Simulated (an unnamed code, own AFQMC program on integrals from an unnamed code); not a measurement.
# BGeH (triplet): quantum Monte Carlo beside coupled cluster at angle Ge1–B2–H3 = 139.2°, cc-pVDZ, part 2 of 2

unnamed code, Gaussian basis, and an in-house AFQMC program on its integrals; all values are calculated; cc-pVDZ, frozen cores. The steps go on from the part before.

### Step 12. Phaseless AFQMC, CISD trial on ROHF (settings varied)

It reads the integrals that the CCSD(T) run on this determinant wrote.

Command:

```console
afqmc ham --method phaseless --trial cisd --walkers 160 --populations 1 --least-time 40 --time-step 0.0025 --steps-per-block 50 --equilibration-blocks 24 --max-blocks 320 --target-error 0.00068 --factor-cut 0.0001 --start spin_pure --seed 5405 --release-times 0.2,0.4 --release-step 0.02 --release-every 8 --taylor-order 4
```

The log of the run:

```text
orbitals 31  electrons 5 3  factors 195 of 506
reference energy -2100.50141131 Eh
CCSD correlation -0.16067786 Eh in 16 cycles, weight of the determinant in the CISD state 0.8634
energy of the start -2100.662088 Eh
 block  time / (1/Eh)  mean weight  energy / Eh
     1     0.125  0.9998  -2100.660801
     2     0.250  1.0004  -2100.660457
     3     0.375  0.9998  -2100.660748
     4     0.500  1.0002  -2100.661268
     5     0.625  0.9998  -2100.662022
     6     0.750  1.0001  -2100.662722
     7     0.875  1.0007  -2100.664143
     8     1.000  0.9998  -2100.665562
     9     1.125  1.0000  -2100.665418
    10     1.250  1.0001  -2100.665589
    15     1.875  0.9999  -2100.666984
    22     2.750  1.0001  -2100.670050
    29     3.625  1.0002  -2100.669593
    36     4.500  0.9998  -2100.671367
    43     5.375  1.0000  -2100.665636
    50     6.250  1.0005  -2100.668588
    57     7.125  1.0000  -2100.669165
    64     8.000  0.9996  -2100.670742
    71     8.875  1.0000  -2100.670417
    78     9.750  0.9995  -2100.671896
    85    10.625  1.0003  -2100.667415
    92    11.500  1.0001  -2100.668589
    99    12.375  0.9999  -2100.669744
   106    13.250  0.9997  -2100.671877
   113    14.125  0.9997  -2100.669258
   120    15.000  1.0002  -2100.667047
   127    15.875  0.9998  -2100.672757
   134    16.750  0.9998  -2100.668080
   141    17.625  0.9998  -2100.668649
   148    18.500  1.0001  -2100.668922
   155    19.375  0.9995  -2100.665597
   162    20.250  1.0000  -2100.670890
   169    21.125  1.0000  -2100.670196
   176    22.000  0.9996  -2100.668164
   183    22.875  1.0000  -2100.670515
   190    23.750  0.9999  -2100.668761
   197    24.625  1.0000  -2100.666968
   204    25.500  0.9997  -2100.671235
   211    26.375  0.9999  -2100.670150
   218    27.250  1.0001  -2100.669082
   225    28.125  1.0001  -2100.671843
   232    29.000  0.9999  -2100.668056
   239    29.875  0.9997  -2100.669233
   246    30.750  1.0001  -2100.671978
   253    31.625  0.9993  -2100.667704
   260    32.500  1.0003  -2100.672236
   267    33.375  1.0003  -2100.668830
   274    34.250  0.9996  -2100.663649
   281    35.125  1.0000  -2100.667102
   288    36.000  1.0003  -2100.667489
blocks merged  error / Eh  count
     1  0.000121  265
     2  0.000161  132
     4  0.000201  66
     8  0.000249  33
    16  0.000249  16
    32  0.000297  8
released: time / (1/Eh)  energy / Eh  error  mean overlap
  0.20  -2100.669086  0.000314  0.9989
  0.40  -2100.669501  0.000299  0.9979
energy -2100.669104 +/- 0.000249 Eh
```

Energy -57162.1184 ± 0.0068 eV. Caveats: constraint bias not in the error.

### Step 13. CCSD(T) on UHF

in.yaml reads:

```yaml
crystal:
  periodic: [false, false, false]
  atoms:
    - {symbol: Ge, position_ang: [0.089701, 0.000000, 0.267788]}
    - {symbol: B, position_ang: [-0.586641, 0.000000, -1.550841]}
    - {symbol: H, position_ang: [-0.172356, 0.000000, -2.664818]}
basis:
  gaussian: {orbitals: cc-pVDZ}
magnetization: {spin_polarized: true, initial_magnetization: 2}
correlation: {method: ccsd_t, electrons: outside_noble_gas, hamiltonian_folder: ham}
```

Command:

```console
dft run in.yaml --threads 1 --pin off --events-out ev --progress --plain --max-ram 1382MiB
```

The log of the run, shortened:

```text
Functional definition: HF
  name "HF"
  cite "Fock, Z. Phys. 61, 126 (1930) doi:10.1007/BF01340294"
  parent pbe
[...]
506 factors; integrals over basis functions are off by at most 6.6e-4 eV
[...]
mean field -57157.74909174 eV, -2100.5085362075 hartree, gradient 1.7e-6 eV, S^2 2.109111; 9 other end points of the search recorded, 0 dependent functions left out
determinant -57157.74909174 eV, -2100.5085362075 hartree, with singles and doubles -57161.93048590 eV, -2100.6621996086 hartree
determinant -57155.85640145 eV, -2100.4389811222 hartree, with singles and doubles -57159.95547436 eV, -2100.5896192733 hartree
determinant -57155.68406906 eV, -2100.4326480237 hartree, with singles and doubles -57159.48852072 eV, -2100.5724590434 hartree
determinant -57155.56727724 eV, -2100.4283560035 hartree, with singles and doubles -57160.17334540 eV, -2100.5976258865 hartree
determinant -57155.04635629 eV, -2100.4092125118 hartree, with singles and doubles -57158.93724005 eV, -2100.5521998525 hartree
determinant -57154.87989827 eV, -2100.4030952925 hartree, with singles and doubles -57158.56641457 eV, -2100.5385722675 hartree
15 core orbitals not correlated: weight in the atoms' cores, before any rotation towards them, 0.999 or more for the frozen orbitals, at most 0.000 for the correlated occupied ones
reference -57157.74909174 eV, -2100.5085362075 hartree; 5, 3 occupied and 26, 28 virtual orbitals, 506 factors
second order -3.27719963 eV of doubles, -0.00000000 eV of singles
cycle   1  -4.18178358 eV  change   -3.9e-4 eV  update   3.0e-3
[...]
cycle  10  -4.18537534 eV  change   -1.1e-6 eV  update   6.2e-6
perturbative correction -0.16436131 eV, -0.0060401667 hartree
Total energy: -57162.09882839 eV, -2100.6683860810 hartree
```

It took 2.1 s on 1 thread of Intel Xeon 6975P-C (Granite Rapids), shared host.

From the report: ⟨S²⟩ of the determinant 2.109 (pure triplet: 2.00); correlation -4.3497 eV; T1 0.044; largest double amplitude 0.09.

This run also writes the integrals to the folder ham.

### Step 14. CCSDT(Q) on UHF

in.yaml: that of step 13 with these lines changed.

```diff
@@ -9,2 +9,2 @@
 magnetization: {spin_polarized: true, initial_magnetization: 2}
-correlation: {method: ccsd_t, electrons: outside_noble_gas, hamiltonian_folder: ham}
+correlation: {method: ccsdt_q, electrons: outside_noble_gas}
```

Launched as before.

The log of the run, shortened:

```text
Functional definition: HF
  name "HF"
  cite "Fock, Z. Phys. 61, 126 (1930) doi:10.1007/BF01340294"
  parent pbe
[...]
866 factors; integrals over basis functions are off by at most 1.6e-7 eV
[...]
mean field -57157.74913224 eV, -2100.5085376958 hartree, gradient 1.7e-6 eV, S^2 2.109110; 9 other end points of the search recorded, 0 dependent functions left out
determinant -57157.74913224 eV, -2100.5085376958 hartree, with singles and doubles -57161.93052585 eV, -2100.6622010770 hartree
determinant -57155.85644873 eV, -2100.4389828598 hartree, with singles and doubles -57159.95551707 eV, -2100.5896208429 hartree
determinant -57155.68410631 eV, -2100.4326493929 hartree, with singles and doubles -57159.48855424 eV, -2100.5724602754 hartree
determinant -57155.56732113 eV, -2100.4283576164 hartree, with singles and doubles -57160.17338944 eV, -2100.5976275048 hartree
determinant -57155.04640240 eV, -2100.4092142064 hartree, with singles and doubles -57158.93728075 eV, -2100.5522013484 hartree
determinant -57154.87994010 eV, -2100.4030968297 hartree, with singles and doubles -57158.56645661 eV, -2100.5385738126 hartree
15 core orbitals not correlated: weight in the atoms' cores, before any rotation towards them, 0.999 or more for the frozen orbitals, at most 0.000 for the correlated occupied ones
reference -57157.74913224 eV, -2100.5085376958 hartree; 5, 3 occupied and 26, 28 virtual orbitals, 866 factors
second order -3.27720789 eV of doubles, -0.00000000 eV of singles
cycle   1  -3.85359146 eV  change   -5.8e-1 eV  update   8.5e-2
[...]
cycle  22  -4.39622881 eV  change   -3.3e-8 eV  update   7.7e-7
perturbative correction -0.01200256 eV, -0.0004410861 hartree
Total energy: -57162.15736361 eV, -2100.6705372106 hartree
```

Run time: 7.5 s. Hardware: 1 thread of Intel Xeon 6975P-C (Granite Rapids), shared host.

From the report: ⟨S²⟩ of the determinant 2.109 (pure triplet: 2.00); correlation -4.4082 eV; T1 0.050; largest double amplitude 0.11.

### Step 15. Phaseless AFQMC, CISD trial on UHF

It reads the integrals that the CCSD(T) run on this determinant wrote.

Command:

```console
afqmc ham --method phaseless --trial cisd --walkers 60 --populations 1 --least-time 40 --time-step 0.005 --steps-per-block 50 --equilibration-blocks 28 --max-blocks 300 --target-error 0.00034 --factor-cut 1e-05 --start spin_pure --seed 8769 --release-times 0.24,0.51,0.99,1.62,2.4 --release-step 0.03 --release-every 4 --taylor-order 6
```

The log of the run:

```text
orbitals 31  electrons 5 3  factors 238 of 506
reference energy -2100.50853621 Eh
CCSD correlation -0.15380963 Eh in 16 cycles, weight of the determinant in the CISD state 0.8604
energy of the start -2100.659205 Eh
 block  time / (1/Eh)  mean weight  energy / Eh
     1     0.250  1.0000  -2100.659195
     2     0.500  0.9998  -2100.661251
     3     0.750  0.9992  -2100.661669
     4     1.000  1.0007  -2100.665305
     5     1.250  0.9995  -2100.663344
     6     1.500  1.0014  -2100.664272
     7     1.750  1.0001  -2100.665158
     8     2.000  0.9984  -2100.667272
     9     2.250  1.0001  -2100.665538
    10     2.500  0.9989  -2100.665763
    13     3.250  1.0019  -2100.671348
    17     4.250  1.0001  -2100.666128
    21     5.250  0.9990  -2100.668372
    25     6.250  0.9991  -2100.665835
    29     7.250  1.0014  -2100.665529
    33     8.250  1.0003  -2100.668402
    37     9.250  0.9994  -2100.666814
    41    10.250  0.9980  -2100.665722
    45    11.250  1.0003  -2100.665609
    49    12.250  0.9984  -2100.671164
    53    13.250  0.9999  -2100.670752
    57    14.250  1.0017  -2100.664541
    61    15.250  0.9997  -2100.666988
    65    16.250  1.0008  -2100.670524
    69    17.250  0.9997  -2100.672624
    73    18.250  1.0012  -2100.672029
    77    19.250  0.9983  -2100.670115
    81    20.250  0.9998  -2100.669570
    85    21.250  1.0002  -2100.666829
    89    22.250  1.0002  -2100.669405
    93    23.250  0.9996  -2100.669386
    97    24.250  1.0007  -2100.668447
   101    25.250  1.0004  -2100.670472
   105    26.250  0.9987  -2100.669307
   109    27.250  1.0012  -2100.667219
   113    28.250  0.9995  -2100.670314
   117    29.250  1.0004  -2100.669720
   121    30.250  1.0000  -2100.670964
   125    31.250  0.9998  -2100.665938
   129    32.250  0.9978  -2100.671410
   133    33.250  0.9987  -2100.670222
   137    34.250  0.9986  -2100.667735
   141    35.250  0.9989  -2100.665004
   145    36.250  0.9986  -2100.670757
   149    37.250  1.0007  -2100.672028
   153    38.250  0.9990  -2100.669775
   157    39.250  1.0006  -2100.670208
   161    40.250  1.0001  -2100.666879
   165    41.250  1.0000  -2100.671304
   169    42.250  0.9990  -2100.670572
   173    43.250  0.9985  -2100.666701
   177    44.250  1.0018  -2100.665780
   181    45.250  1.0003  -2100.666683
   185    46.250  0.9994  -2100.671216
blocks merged  error / Eh  count
     1  0.000214  160
     2  0.000273  80
     4  0.000329  40
     8  0.000326  20
    16  0.000337  10
released: time / (1/Eh)  energy / Eh  error  mean overlap
  0.24  -2100.669190  0.000481  1.0095
  0.51  -2100.669958  0.000498  0.9931
  0.99  -2100.670793  0.000628  0.9810
  1.62  -2100.671544  0.000668  0.9638
  2.40  -2100.670868  0.000523  0.9787
energy -2100.668935 +/- 0.000329 Eh
```

Hardware: 1 thread of Intel Xeon 6975P-C (Granite Rapids), shared host.

Energy -57162.1138 ± 0.0090 eV. Caveats: constraint bias not in the error.

### Step 16. Phaseless AFQMC, CISD trial on UHF (settings varied)

It reads the integrals that the CCSD(T) run on this determinant wrote.

Command:

```console
afqmc ham --method phaseless --trial cisd --walkers 40 --populations 1 --least-time 40 --time-step 0.0025 --steps-per-block 10 --equilibration-blocks 240 --max-blocks 2400 --target-error 0.00068 --factor-cut 0.001 --start spin_pure --seed 7 --taylor-order 6
```

The log of the run:

```text
orbitals 31  electrons 5 3  factors 156 of 506
reference energy -2100.50853621 Eh
CCSD correlation -0.15380190 Eh in 17 cycles, weight of the determinant in the CISD state 0.8605
energy of the start -2100.659198 Eh
 block  time / (1/Eh)  mean weight  energy / Eh
     1     0.025  1.0000  -2100.659033
     2     0.050  1.0001  -2100.658942
     3     0.075  0.9992  -2100.658916
     4     0.100  1.0000  -2100.658864
     5     0.125  1.0010  -2100.658911
     6     0.150  0.9995  -2100.658946
     7     0.175  1.0007  -2100.658922
     8     0.200  1.0003  -2100.659037
     9     0.225  0.9994  -2100.658916
    10     0.250  0.9999  -2100.659023
    47     1.175  0.9999  -2100.668633
    93     2.325  0.9997  -2100.667758
   139     3.475  0.9994  -2100.669990
   185     4.625  1.0005  -2100.667705
   231     5.775  1.0008  -2100.666692
   277     6.925  0.9991  -2100.671672
   323     8.075  1.0006  -2100.674515
   369     9.225  0.9998  -2100.665302
   415    10.375  1.0001  -2100.668719
   461    11.525  0.9994  -2100.666038
   507    12.675  1.0000  -2100.674544
   553    13.825  0.9994  -2100.669012
   599    14.975  1.0004  -2100.663282
   645    16.125  0.9997  -2100.667240
   691    17.275  0.9994  -2100.665832
   737    18.425  1.0000  -2100.666679
   783    19.575  0.9999  -2100.669506
   829    20.725  1.0001  -2100.665886
   875    21.875  1.0000  -2100.666673
   921    23.025  0.9999  -2100.666439
   967    24.175  0.9996  -2100.668248
  1013    25.325  1.0002  -2100.668462
  1059    26.475  1.0002  -2100.673726
  1105    27.625  1.0006  -2100.670625
  1151    28.775  0.9996  -2100.667077
  1197    29.925  0.9995  -2100.669214
  1243    31.075  0.9998  -2100.671224
  1289    32.225  0.9994  -2100.667937
  1335    33.375  0.9988  -2100.669179
  1381    34.525  0.9997  -2100.665676
  1427    35.675  0.9997  -2100.670560
  1473    36.825  1.0007  -2100.671967
  1519    37.975  0.9999  -2100.677610
  1565    39.125  0.9997  -2100.673826
  1611    40.275  1.0003  -2100.673678
  1657    41.425  0.9995  -2100.672215
  1703    42.575  0.9996  -2100.675166
  1749    43.725  0.9990  -2100.680830
  1795    44.875  0.9978  -2100.663961
blocks merged  error / Eh  count
     1  0.000109  1600
     2  0.000153  800
     4  0.000213  400
     8  0.000293  200
    16  0.000398  100
    32  0.000510  50
    64  0.000648  25
   128  0.000842  12
energy -2100.669869 +/- 0.000648 Eh
```

Energy -57162.1392 ± 0.0176 eV. The run doesn't count as converged. Caveats: constraint bias not in the error; error not settled; halves of the run differ. The error still grows with block length (0.0139 to 0.0229 eV), so the bar may be too small.

### Step 17. Phaseless AFQMC, CISD trial on UHF (settings varied)

It reads the integrals that the CCSD(T) run on this determinant wrote.

Command:

```console
afqmc ham --method phaseless --trial cisd --walkers 160 --populations 1 --least-time 40 --time-step 0.0025 --steps-per-block 50 --equilibration-blocks 24 --max-blocks 320 --target-error 0.00068 --factor-cut 0.0001 --start spin_pure --seed 5405 --release-times 0.2,0.4 --release-step 0.02 --release-every 8 --taylor-order 4
```

The log of the run:

```text
orbitals 31  electrons 5 3  factors 195 of 506
reference energy -2100.50853621 Eh
CCSD correlation -0.15380807 Eh in 16 cycles, weight of the determinant in the CISD state 0.8604
energy of the start -2100.659203 Eh
 block  time / (1/Eh)  mean weight  energy / Eh
     1     0.125  0.9998  -2100.658785
     2     0.250  1.0004  -2100.659062
     3     0.375  0.9998  -2100.659851
     4     0.500  1.0002  -2100.660669
     5     0.625  0.9997  -2100.661635
     6     0.750  1.0000  -2100.662533
     7     0.875  1.0007  -2100.663984
     8     1.000  0.9998  -2100.665547
     9     1.125  1.0000  -2100.665529
    10     1.250  1.0001  -2100.665717
    15     1.875  0.9999  -2100.666664
    22     2.750  1.0001  -2100.669775
    29     3.625  1.0002  -2100.670483
    36     4.500  0.9998  -2100.671888
    43     5.375  1.0000  -2100.667377
    50     6.250  1.0006  -2100.668268
    57     7.125  0.9999  -2100.670318
    64     8.000  0.9997  -2100.671093
    71     8.875  0.9999  -2100.670684
    78     9.750  0.9996  -2100.669087
    85    10.625  1.0004  -2100.668649
    92    11.500  1.0000  -2100.669051
    99    12.375  0.9999  -2100.666861
   106    13.250  0.9996  -2100.667964
   113    14.125  0.9997  -2100.667563
   120    15.000  1.0002  -2100.667956
   127    15.875  0.9999  -2100.669090
   134    16.750  0.9997  -2100.667264
   141    17.625  0.9997  -2100.668888
   148    18.500  1.0000  -2100.667834
   155    19.375  1.0008  -2100.666845
   162    20.250  0.9998  -2100.669523
   169    21.125  1.0002  -2100.669070
   176    22.000  0.9996  -2100.669613
   183    22.875  1.0001  -2100.669384
   190    23.750  1.0000  -2100.667864
   197    24.625  1.0002  -2100.667276
   204    25.500  0.9995  -2100.671584
   211    26.375  1.0001  -2100.668542
   218    27.250  1.0001  -2100.669478
   225    28.125  1.0002  -2100.670037
   232    29.000  0.9998  -2100.667203
   239    29.875  0.9998  -2100.668029
   246    30.750  1.0001  -2100.668514
   253    31.625  0.9995  -2100.668765
   260    32.500  1.0003  -2100.669453
   267    33.375  1.0002  -2100.670260
   274    34.250  0.9998  -2100.665775
   281    35.125  1.0001  -2100.667610
   288    36.000  1.0003  -2100.667807
   295    36.875  1.0002  -2100.672414
   302    37.750  0.9999  -2100.672197
blocks merged  error / Eh  count
     1  0.000108  281
     2  0.000142  140
     4  0.000178  70
     8  0.000227  35
    16  0.000250  17
    32  0.000248  8
released: time / (1/Eh)  energy / Eh  error  mean overlap
  0.20  -2100.669016  0.000225  0.9971
  0.40  -2100.669573  0.000252  0.9914
energy -2100.668997 +/- 0.000250 Eh
```

Hardware: 1 thread of Intel Xeon 6975P-C (Granite Rapids), shared host.

Energy -57162.1155 ± 0.0068 eV. Caveats: constraint bias not in the error.

### Step 18. All levels side by side

On the ROHF determinant, counted from CCSDT(Q) (a yardstick, not exact):

| level | energy (eV) | from CCSDT(Q) (meV) | statistical error (meV) |
| --- | --- | --- | --- |
| HF | -57157.5552 | +4597.7 |  |
| MP2 | -57161.0892 | +1063.8 |  |
| CCSD | -57161.9275 | +225.4 |  |
| CCSD(T) | -57162.0991 | +53.8 |  |
| CCSDT(Q) | -57162.1530 | 0.0 |  |
| Phaseless AFQMC, CISD trial, step 0.005, 60 walkers | -57162.1150 | +38.0 | 9.9 |
| Phaseless AFQMC, CISD trial, step 0.0025, 40 walkers | -57162.1228 | +30.1 | 18.4 |
| Phaseless AFQMC, CISD trial, step 0.0025, 160 walkers | -57162.1184 | +34.6 | 6.8 |

On the UHF determinant, counted from CCSDT(Q) (a yardstick, not exact):

| level | energy (eV) | from CCSDT(Q) (meV) | statistical error (meV) |
| --- | --- | --- | --- |
| HF | -57157.7491 | +4408.3 |  |
| MP2 | -57161.0263 | +1131.1 |  |
| CCSD | -57161.9345 | +222.9 |  |
| CCSD(T) | -57162.0988 | +58.5 |  |
| CCSDT(Q) | -57162.1574 | 0.0 |  |
| Phaseless AFQMC, CISD trial, step 0.005, 60 walkers | -57162.1138 | +43.6 | 9.0 |
| Phaseless AFQMC, CISD trial, step 0.0025, 160 walkers | -57162.1155 | +41.9 | 6.8 |

The functionals' totals stand on their own zeros and serve differences with other points: PBE -57196.909 eV; r2SCAN -57205.827 eV; PBE0 -57198.481 eV; B3LYP -57208.023 eV; wB97M-V -57203.050 eV; B2PLYP -57194.365 eV.

### Step 19. What came out

The summary covers parts 1 to 2.

| quantity | value |
| --- | --- |
| CCSD(T) on ROHF from CCSDT(Q) | +53.8 meV |
| Phaseless AFQMC, CISD trial on ROHF from CCSDT(Q) | +38.0 ± 9.9 meV |
| CCSD(T) on UHF from CCSDT(Q) | +58.5 meV |
| Phaseless AFQMC, CISD trial on UHF from CCSDT(Q) | +43.6 ± 9.0 meV |

In words: On ROHF the phaseless walk with the CISD trial lies +38.0 meV from CCSDT(Q), 4 times its error bar. On UHF the phaseless walk with the CISD trial lies +43.6 meV from CCSDT(Q), 5 times its error bar. Error bars are statistical and leave out the constraint, the time step and what remains of the start.
